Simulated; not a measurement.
# CsMgBiO3: a relaxation, part 3 of 3

The task: find the equilibrium cell of CsMgBiO3.

DFT LDA, scalar-relativistic, plane waves, PAW. Earlier steps stand in the parts before.

## 4. Relaxing cell and atoms

File input.yaml:

```yaml
crystal:
  lattice:
    - [3.1425600821, 1.8143579093, 3.7705357167]
    - [-3.1425600821, 1.8143579093, 3.7705357167]
    - [0.0, -3.6287158187, 3.7705357167]
  atoms:
    - { symbol: Cs, position: [0.898615714, 0.898615714, 0.898615714] }
    - { symbol: Mg, position: [0.307616307, 0.307616307, 0.307616307] }
    - { symbol: Bi, position: [0.5668887645, 0.5668887645, 0.5668887645] }
    - { symbol: O, position: [0.4968708032, 0.9829320882, 0.4968708032] }
    - { symbol: O, position: [0.4968708032, 0.4968708032, 0.9829320882] }
    - { symbol: O, position: [0.9829320882, 0.4968708032, 0.4968708032] }
basis:
  ecutwfc: 420
kpoints:
  mp_grid: { grid: [6, 6, 6] }
hamiltonian:
  xc: lda
scf:
  occupations: { method: gaussian, width: 0.02 }
output:
  forces: true
  stress: true
  eigenvalues: true
relax:
  adjacent_minimum: "off"
  f_tol: 0.005
  max_steps: 80
  cell: { stress_tol: 0.05 }
```

Command:

```bash
> dft run input.yaml --threads 1 --pin off --max-ram 2560MiB --backend cpu --events-out ev --progress --plain --runs-dir out
```

Log:

```text
Warning: RAYON_NUM_THREADS=1 ignored (pool sized by the plan → 1); use --threads N
Engine: dft, x86_64-unknown-linux-gnu
Pseudopotentials: kind: paw
Pseudopotential: Cs, paw, valence charge 9, recommended cutoff 420 eV (normal), Cs.paw
Pseudopotential: Mg, paw, valence charge 10, recommended cutoff 420 eV (normal), Mg.paw
Pseudopotential: Bi, paw, valence charge 15, recommended cutoff 420 eV (normal), Bi.paw
Pseudopotential: O, paw, valence charge 6, recommended cutoff 420 eV (normal), O.paw
Functional definition: SPW92
  exchange = slater_x
  correlation = pw_c
Crystal: 6 atoms, lattice volume = 128.991 Å³
Basis set: ecut = 420 eV, 2539 PW (Γ)
Bands: 32, of which v1, the nominal top of the filled ones, is band 26 counted from 1 (25 counted from 0)
Symmetry: 6 space group operations
Space group: R3m (ITA 160), of the structure as read, at distance tolerance 5.1e-5 Å
k-points: 32 of 216 (time reversal used)
Non-local potential: Cs, projectors of the file, l = 0: 3, l = 1: 2, l = 2: 2, l = 3: 2
Non-local potential: Mg, projectors of the file, l = 0: 3, l = 1: 2, l = 2: 1
Non-local potential: Bi, projectors of the file, l = 0: 2, l = 1: 2, l = 2: 2, l = 3: 2
Non-local potential: O, projectors of the file, l = 0: 2, l = 1: 2, l = 2: 1
PAW form: soft (Blöchl's): semilocal exchange-correlation on the pseudo side does not see the compensation charge
PAW frozen core: Cs, regenerated for the run's functional, and the local potential with it (the file was generated under x = pbe(κ = 0.804, μ = 0.2195149727645171), c = pbe(β = 0.06672455060314922))
PAW frozen core: Mg, regenerated for the run's functional, and the local potential with it (the file was generated under x = pbe(κ = 0.804, μ = 0.2195149727645171), c = pbe(β = 0.06672455060314922))
PAW frozen core: Bi, regenerated for the run's functional, and the local potential with it (the file was generated under x = pbe(κ = 0.804, μ = 0.2195149727645171), c = pbe(β = 0.06672455060314922))
PAW frozen core: O, regenerated for the run's functional, and the local potential with it (the file was generated under x = pbe(κ = 0.804, μ = 0.2195149727645171), c = pbe(β = 0.06672455060314922))
PAW one-centre angular grid: Cs, 194 points (default); XC on 64 Gauss nodes
PAW one-centre angular grid: Mg, 110 points (default); XC on 64 Gauss nodes
PAW one-centre angular grid: Bi, 590 points (default); XC on 64 Gauss nodes
PAW one-centre angular grid: O, 110 points (default); XC on 64 Gauss nodes
Initial density: superposition of atomic densities (neutral atoms: chi_scale 0, normalization atom), corrected by the library's trained network
Initial wavefunctions: pseudopotential atomic-orbital guess
Functional: x = slater, c = lda
SCF iter   1: F=—  HF=-21160.109278 eV  |F-HF|=—  |Δ(HF+E_count)|=         —  Δρ=1.28e-2  dr2=2.15e-1  ethr=1.77e-3  ⟨swp⟩=7.7  Hψ=4823  notcnv=0
preconditioner: auto → Resta (q_TF=auto, 2.345 Å⁻¹)  ε∞=3.0  [insulator: Δε(μ)=2.503 eV  Ē_g=15.380 eV  σ=0.020 eV  W_gap=1.00  n_scr=20 (ndim 8)  ℏωp=21.7 eV  f_vac=0.136  D(μ)=0.00/eV (n_scr^D=0)  ε∞_Penn≈3.0]
SCF iter   2: F=—  HF=-21160.063929 eV  |F-HF|=—  |Δ(HF+E_count)|=   4.53e-2  Δρ=6.30e-3  dr2=3.06e-2  ethr=4.13e-4  ⟨swp⟩=2.2  Hψ=1904  notcnv=0  defer=63
SCF iter   3: F=—  HF=-21160.056137 eV  |F-HF|=—  |Δ(HF+E_count)|=   7.79e-3  Δρ=1.74e-3  dr2=3.03e-3  ethr=5.88e-5  ⟨swp⟩=2.0  Hψ=1612  notcnv=0  defer=63
SCF iter   4: F=—  HF=-21160.055172 eV  |F-HF|=—  |Δ(HF+E_count)|=   9.65e-4  Δρ=3.92e-4  dr2=1.78e-4  ethr=5.82e-6  ⟨swp⟩=2.1  Hψ=1783  notcnv=0  defer=63
SCF iter   5: F=—  HF=-21160.055158 eV  |F-HF|=—  |Δ(HF+E_count)|=   1.45e-5  Δρ=5.86e-5  dr2=5.81e-6  ethr=3.42e-7  ⟨swp⟩=2.9  Hψ=1714  notcnv=0  defer=63
SCF iter   6: F=—  HF=-21160.055163 eV  |F-HF|=—  |Δ(HF+E_count)|=   4.89e-6  Δρ=1.50e-5  dr2=4.22e-7  ethr=1.12e-8  ⟨swp⟩=2.2  Hψ=1528  notcnv=0  defer=63
SCF iter   7: F=-21160.055163 eV  HF=-21160.055163 eV  |F-HF|=2.23e-8  |Δ(HF+E_count)|=   1.88e-7  Δρ=3.68e-6  dr2=2.82e-8  ethr=1.92e-10  ⟨swp⟩=10.6  Hψ=5514  notcnv=0
SCF 1 converged in 7 iterations: F = -21160.055163 eV  dr2 = 2.82e-8
relax step   1: F+E_penalty+E_count = -21160.05516274 eV  Δ(F+E_penalty+E_count) = +0.000e0 eV  max|allowed force component| = 3.793e-2 eV/Å  Δτ_max = 0.0000 Å  P = -0.210 GPa  Ω = 128.991 Å³  (7 SCF iters, dr2 threshold 1.00e-7 eV, accepted)
Crystal: 6 atoms, lattice volume = 128.457 Å³
Basis set: ecut = 420 eV, 2527 PW (Γ)
Initial density: handed on by an earlier stage of this run
Initial wavefunctions: those handed on with the density
iter 1 solved again at ethr=3.61e-7 eV; its pass at ethr=3.10e-3 eV (dr2=1.88e-4 eV) is discarded
SCF iter   1: F=—  HF=-21160.056806 eV  |F-HF|=—  |Δ(HF+E_count)|=         —  Δρ=4.24e-4  dr2=2.02e-4  ethr=3.61e-7  ⟨swp⟩=3.2  Hψ=5581  notcnv=0
preconditioner: auto → Resta (q_TF=auto, 2.347 Å⁻¹)  ε∞=3.0  [insulator: Δε(μ)=2.638 eV  Ē_g=15.449 eV  σ=0.020 eV  W_gap=1.00  n_scr=20 (ndim 8)  ℏωp=21.7 eV  f_vac=0.130  D(μ)=0.00/eV (n_scr^D=0)  ε∞_Penn≈3.0]
SCF iter   2: F=—  HF=-21160.056752 eV  |F-HF|=—  |Δ(HF+E_count)|=   5.41e-5  Δρ=1.96e-4  dr2=3.65e-5  ethr=3.61e-7  ⟨swp⟩=2.1  Hψ=1680  notcnv=0
SCF iter   3: F=—  HF=-21160.056748 eV  |F-HF|=—  |Δ(HF+E_count)|=   3.29e-6  Δρ=1.10e-4  dr2=1.35e-5  ethr=7.02e-8  ⟨swp⟩=2.0  Hψ=1669  notcnv=0
SCF iter   4: F=—  HF=-21160.056746 eV  |F-HF|=—  |Δ(HF+E_count)|=   2.57e-6  Δρ=2.54e-5  dr2=9.92e-7  ethr=2.60e-8  ⟨swp⟩=2.0  Hψ=1327  notcnv=0
SCF iter   5: F=-21160.056746 eV  HF=-21160.056746 eV  |F-HF|=1.68e-8  |Δ(HF+E_count)|=   3.67e-9  Δρ=5.49e-6  dr2=6.36e-8  ethr=2.57e-10  ⟨swp⟩=3.9  Hψ=4519  notcnv=0
SCF 2 converged in 5 iterations: F = -21160.056746 eV  dr2 = 6.36e-8
relax step   2: F+E_penalty+E_count = -21160.05674587 eV  Δ(F+E_penalty+E_count) = -1.583e-3 eV  max|allowed force component| = 1.961e-2 eV/Å  Δτ_max = 0.0040 Å  P = +0.007 GPa  Ω = 128.457 Å³  energy of the carried Pulay correction = +1.335e-3 eV  (5 SCF iters, dr2 threshold 1.34e-7 eV, accepted)
Crystal: 6 atoms, lattice volume = 128.569 Å³
iter 1 solved again at ethr=3.71e-8 eV; its pass at ethr=3.10e-3 eV (dr2=1.93e-5 eV) is discarded
SCF iter   1: F=—  HF=-21160.056517 eV  |F-HF|=—  |Δ(HF+E_count)|=         —  Δρ=1.57e-4  dr2=2.19e-5  ethr=3.71e-8  ⟨swp⟩=3.2  Hψ=5364  notcnv=0
preconditioner: auto → Resta (q_TF=auto, 2.346 Å⁻¹)  ε∞=3.0  [insulator: Δε(μ)=2.639 eV  Ē_g=15.448 eV  σ=0.020 eV  W_gap=1.00  n_scr=20 (ndim 8)  ℏωp=21.7 eV  f_vac=0.131  D(μ)=0.00/eV (n_scr^D=0)  ε∞_Penn≈3.0]
SCF iter   2: F=—  HF=-21160.056510 eV  |F-HF|=—  |Δ(HF+E_count)|=   6.20e-6  Δρ=7.55e-5  dr2=4.51e-6  ethr=3.71e-8  ⟨swp⟩=2.0  Hψ=1517  notcnv=0
SCF iter   3: F=—  HF=-21160.056509 eV  |F-HF|=—  |Δ(HF+E_count)|=   1.29e-6  Δρ=1.50e-5  dr2=2.44e-7  ethr=8.67e-9  ⟨swp⟩=2.0  Hψ=1802  notcnv=0
SCF iter   4: F=—  HF=-21160.056509 eV  |F-HF|=—  |Δ(HF+E_count)|=   6.20e-9  Δρ=1.26e-5  dr2=1.75e-7  ethr=4.69e-10  ⟨swp⟩=2.0  Hψ=1536  notcnv=0
SCF iter   5: F=-21160.056509 eV  HF=-21160.056509 eV  |F-HF|=2.73e-10  |Δ(HF+E_count)|=   3.77e-8  Δρ=2.10e-6  dr2=5.66e-9  ethr=4.62e-11  ⟨swp⟩=3.4  Hψ=4192  notcnv=0
SCF 3 converged in 5 iterations: F = -21160.056509 eV  dr2 = 5.66e-9
relax step   3: F+E_penalty+E_count = -21160.05650915 eV  Δ(F+E_penalty+E_count) = +2.367e-4 eV  max|allowed force component| = 6.280e-3 eV/Å  Δτ_max = 0.0019 Å  P = -0.007 GPa  Ω = 128.569 Å³  energy of the carried Pulay correction = +1.055e-3 eV  (5 SCF iters, dr2 threshold 2.40e-8 eV, accepted)
Crystal: 6 atoms, lattice volume = 128.579 Å³
iter 1 solved again at ethr=1.43e-9 eV; its pass at ethr=3.10e-3 eV (dr2=7.43e-7 eV) is discarded
SCF iter   1: F=—  HF=-21160.056489 eV  |F-HF|=—  |Δ(HF+E_count)|=         —  Δρ=3.14e-5  dr2=7.80e-7  ethr=1.43e-9  ⟨swp⟩=3.0  Hψ=5228  notcnv=0
preconditioner: auto → Resta (q_TF=auto, 2.346 Å⁻¹)  ε∞=3.0  [insulator: Δε(μ)=2.640 eV  Ē_g=15.447 eV  σ=0.020 eV  W_gap=1.00  n_scr=20 (ndim 8)  ℏωp=21.7 eV  f_vac=0.131  D(μ)=0.00/eV (n_scr^D=0)  ε∞_Penn≈3.0]
SCF iter   2: F=—  HF=-21160.056489 eV  |F-HF|=—  |Δ(HF+E_count)|=   1.27e-7  Δρ=1.62e-5  dr2=2.04e-7  ethr=1.43e-9  ⟨swp⟩=2.0  Hψ=1303  notcnv=0
SCF iter   3: F=—  HF=-21160.056489 eV  |F-HF|=—  |Δ(HF+E_count)|=   1.06e-8  Δρ=8.41e-6  dr2=7.26e-8  ethr=3.93e-10  ⟨swp⟩=2.0  Hψ=1482  notcnv=0
SCF iter   4: F=—  HF=-21160.056489 eV  |F-HF|=—  |Δ(HF+E_count)|=   6.36e-9  Δρ=1.32e-6  dr2=3.55e-9  ethr=1.40e-10  ⟨swp⟩=2.0  Hψ=1313  notcnv=0
SCF iter   5: F=-21160.056489 eV  HF=-21160.056489 eV  |F-HF|=1.56e-10  |Δ(HF+E_count)|=   1.59e-9  Δρ=3.97e-7  dr2=3.40e-10  ethr=4.74e-12  ⟨swp⟩=4.8  Hψ=3607  notcnv=0
SCF 4 converged in 5 iterations: F = -21160.056489 eV  dr2 = 3.40e-10
relax step   4: F+E_penalty+E_count = -21160.05648864 eV  Δ(F+E_penalty+E_count) = +2.052e-5 eV  max|allowed force component| = 2.905e-3 eV/Å  Δτ_max = 0.0004 Å  P = -0.005 GPa  Ω = 128.579 Å³  energy of the carried Pulay correction = +1.030e-3 eV  (5 SCF iters, dr2 threshold 2.46e-9 eV, accepted)
Initial wavefunctions: pseudopotential atomic-orbital guess (no wavefunctions were taken with the density)
iter 1 solved again at ethr=1.44e-7 eV; its pass at ethr=3.10e-3 eV (dr2=7.50e-5 eV) is discarded
SCF iter   1: F=—  HF=-21160.055471 eV  |F-HF|=—  |Δ(HF+E_count)|=         —  Δρ=2.32e-5  dr2=1.10e-7  ethr=1.44e-7  ⟨swp⟩=4.4  Hψ=7911  notcnv=0
preconditioner: auto → Resta (q_TF=auto, 2.346 Å⁻¹)  ε∞=3.0  [insulator: Δε(μ)=2.639 eV  Ē_g=15.447 eV  σ=0.020 eV  W_gap=1.00  n_scr=20 (ndim 8)  ℏωp=21.7 eV  f_vac=0.131  D(μ)=0.00/eV (n_scr^D=0)  ε∞_Penn≈3.0]
SCF iter   2: F=—  HF=-21160.055475 eV  |F-HF|=—  |Δ(HF+E_count)|=   3.53e-6  Δρ=1.08e-5  dr2=4.24e-8  ethr=2.12e-10  ⟨swp⟩=3.1  Hψ=2393  notcnv=0
SCF iter   3: F=—  HF=-21160.055475 eV  |F-HF|=—  |Δ(HF+E_count)|=   1.07e-9  Δρ=5.34e-6  dr2=5.72e-9  ethr=8.14e-11  ⟨swp⟩=2.0  Hψ=1331  notcnv=0
SCF iter   4: F=-21160.055475 eV  HF=-21160.055475 eV  |F-HF|=3.64e-12  |Δ(HF+E_count)|=  8.40e-10  Δρ=3.05e-7  dr2=5.53e-11  ethr=1.00e-12  ⟨swp⟩=4.9  Hψ=5176  notcnv=0
SCF 5 converged in 4 iterations: F = -21160.055475 eV  dr2 = 5.53e-11
relax step   5: F+E_penalty+E_count = -21160.05547454 eV  Δ(F+E_penalty+E_count) = +1.014e-3 eV  max|allowed force component| = 2.921e-3 eV/Å  Δτ_max = 0.0000 Å  P = -0.018 GPa  Ω = 128.579 Å³  stress off target by 1.89e-2 GPa  SCF on the basis re-selected at this cell (its energy is not comparable with the rows above)  (4 SCF iters)
basis re-selected at this cell: Δ(F+E_penalty+E_count) = +1.014e-3 eV, ΔP = -0.012 GPa vs the last step (what re-selecting the basis moved, of the pressure what is left beyond the Pulay correction that the steps carried, after the strain that the cell walked since its last selection, with what the two solves' SCF thresholds leave and, on support functions, any second-order correction that the steps lacked; it is no measure of the basis error at this ecutwfc). This SCF's stress stands 1.89e-2 GPa from its target on what of the cell is left free (relax.cell.stress_tol is 5.00e-2 GPa) and its largest allowed force component is 2.92e-3 eV/Å (relax.f_tol is 5.00e-3 eV/Å): within both
SCF converged after 4 iterations
Free energy (F): -21160.055475 eV
Harris-Foulkes:  -21160.055475 eV  (|F-HF|=3.64e-12)
Internal energy: -21160.055475 eV  (E = F + TS)
E sigma→0 (E₀):  -21160.055475 eV
Fermi energy:    6.779468 eV
--- Per-component energies (eV) ---
  E_band       = -568.433526
  E_kinetic    = 1046.484401
  E_local      = -5428.612733  (includes V_loc(G=0)·N_el)
  E_nonlocal   = 847.146885
  E_hartree    = 2004.192364
  E_xc         = -570.484416
  E_vxc        = -589.679150  (∫ρ·V_xc dr)
  E_paw        = -15969.497502  (= ΣΔE_a)
  E_vpaw       = -452.164704  (= ΣTr[D̂ρ^β])
  E_aug_tail   = 0.006963  (compensation charges beyond the density's cutoff)
  E_ewald      = -3089.998352
  E_core_change = 0.706915  (= ΣΔE_core)
  E_smearing   = -0.000000  (= −TS)
  E_closure    = 0.000000  (closes the sum)
  Σ components = -21160.055475   (vs F -21160.055475, Δ=0.00e0)
--- Forces (eV/Å), atoms counted from 1 ---
  atom   1  Cs    -0.00000000    -0.00000000     0.00030931
  atom   2  Mg     0.00000000    -0.00000000     0.00292059
  atom   3  Bi     0.00000000    -0.00000000     0.00130362
  atom   4  O     -0.00098203     0.00056698    -0.00151126
  atom   5  O     -0.00000000    -0.00113395    -0.00151126
  atom   6  O      0.00098203     0.00056698    -0.00151126
  max |Σ_I F_I| component: 2.67e-7 eV/Å
--- Stress (GPa, compression-positive) ---
       -0.018864       0.000000       0.000000
        0.000000      -0.018864      -0.000000
        0.000000      -0.000000      -0.014872
  P = ⅓ Tr σ = -0.0175 GPa (-0.175 kbar)
--- Band table (eV; the first three rows and the last of 32) ---
  k-point 0: bands = ["-67.3892", "-34.9507", "-34.7739", "-34.7739", "-16.8056", "-16.8056", "-16.4694", "-16.4409", "-16.4409", "-15.1114", "-11.9651", "-10.4445", "-10.4445", "-3.4300", "-2.0984", "-2.0984", "-1.7877", "1.2043", "1.6536", "1.6536", "3.3843", "3.3843", "3.5271", "3.9544", "3.9544", "4.3885", "8.3519", "10.1437", "10.1437", "11.2923", "11.3192", "11.3192"]
  k-point 1: bands = ["-67.3892", "-34.9507", "-34.7739", "-34.7739", "-16.8056", "-16.8035", "-16.4694", "-16.4412", "-16.4410", "-15.1040", "-11.9432", "-10.5006", "-10.4450", "-3.4833", "-2.0889", "-2.0311", "-1.8053", "1.1097", "1.6643", "1.8837", "3.3319", "3.4029", "3.6752", "3.8298", "3.9522", "4.2960", "8.5325", "10.2152", "10.2980", "10.9133", "11.1657", "11.2186"]
  k-point 2: bands = ["-67.3892", "-34.9507", "-34.7739", "-34.7739", "-16.8054", "-16.7993", "-16.4694", "-16.4418", "-16.4413", "-15.0889", "-11.8936", "-10.6183", "-10.4458", "-3.5800", "-2.0701", "-1.9097", "-1.8241", "0.9992", "1.6926", "2.2634", "3.2258", "3.4466", "3.5137", "3.9289", "4.1079", "4.1192", "8.6560", "10.1418", "10.5307", "10.8279", "11.1644", "11.2306"]
  k-point 31: bands = ["-67.3892", "-34.9507", "-34.7739", "-34.7739", "-16.7889", "-16.7889", "-16.4773", "-16.4414", "-16.4414", "-15.0585", "-11.8845", "-10.5421", "-10.5421", "-4.4067", "-2.1592", "-2.1592", "-1.9538", "1.9010", "2.2657", "2.2657", "3.6774", "3.6774", "3.9731", "3.9731", "4.4658", "5.4599", "8.1886", "8.1886", "8.3339", "9.4546", "13.1414", "13.1414"]
--- Relaxed structure (4 steps of the walk, 4 accepted, 1 SCFs on fresh bases) ---
  F+E_penalty+E_count = -21160.05547454 eV   max|allowed force component| = 2.921e-3 eV/Å   (the final SCF, on the basis selected at the relaxed cell)
  cell:  # Å, volume = 128.5793 Å³
    - [3.1395751302603023, 1.8126345465801947, 3.7656394273417675]
    - [-3.1395751302603023, 1.8126345465801947, 3.7656394273417675]
    - [2.37734747150344e-34, -3.6252690932103246, 3.7656394273177307]
  atoms:
    - { symbol: Cs, position: [0.8987986893850298, 0.8987986893850298, 0.8987986893850297] }
    - { symbol: Mg, position: [0.30776117902196004, 0.30776117902196004, 0.30776117902196004] }
    - { symbol: Bi, position: [0.5666996581061428, 0.5666996581061428, 0.5666996581061426] }
    - { symbol: O, position: [0.49692231286121386, 0.9826903278644403, 0.4969223128612138] }
    - { symbol: O, position: [0.4969223128612138, 0.4969223128612138, 0.9826903278644402] }
    - { symbol: O, position: [0.9826903278644403, 0.49692231286121386, 0.4969223128612138] }
```

Wall time 20 s (1 thread of AMD EPYC 9R45 (Zen 5), shared host); peak memory 0.46 GiB.

The steps of the relaxation:

| step | E - E(step 1) (eV/cell) | largest force component (eV/Å) | pressure (GPa) | volume (Å³) |
| --- | --- | --- | --- | --- |
| 1 | 0.0000 | 0.0379 | -0.21 | 128.99 |
| 2 | -0.0016 | 0.0196 | 0.01 | 128.46 |
| 3 | -0.0013 | 0.0063 | -0.01 | 128.57 |
| 4 | -0.0013 | 0.0029 | -0.01 | 128.58 |
| 5 | -0.0003 | 0.0029 | -0.02 | 128.58 |

Step 1 is the start. Step 5 repeats the geometry before it on a plane-wave basis chosen anew for that cell, so its energy need not be comparable with the rows above.

Lengths and angles in the start's conventional setting:

|  | before | after | change |
| --- | --- | --- | --- |
| a (Å) | 6.285 | 6.279 | -0.1 % |
| b (Å) | 6.285 | 6.279 | -0.1 % |
| c (Å) | 11.312 | 11.297 | -0.1 % |
| volume (Å³/atom) | 21.50 | 21.43 | -0.3 % |
| shortest distance (Å) | 1.876 | 1.875 | -0.1 % |
| space group (0.01 Å) | R3m | R3m | same |

The run keeps the 6 symmetry operations of the start, so it could not have lowered the symmetry.

## 5. Results

The summary covers parts 1 to 3. Changes of volume or cell count from the first structure of part 1.

| quantity | value |
| --- | --- |
| relaxed cell (conventional) | a = 6.279 Å, b = 6.279 Å, c = 11.297 Å, α = 90.00°, β = 90.00°, γ = 120.00° |
| space group (0.01 Å) | R3m (No. 160) |
| volume | 21.43 Å³/atom |
| formation energy (elements from runs with the same settings, not shown) | -1.78 eV/atom |
| gap on the mesh | 2.64 eV |

**Reading.** The relaxed volume is 6.3 % smaller than at the start. These runs have no spin-orbit coupling; with Bi it would split and shift bands.

These are semilocal Kohn-Sham gaps, which aren't the measured quantity. Such gaps usually fall short of the measured ones; spin-orbit coupling, left out here, narrows gaps with Bi, so the two errors partly cancel.
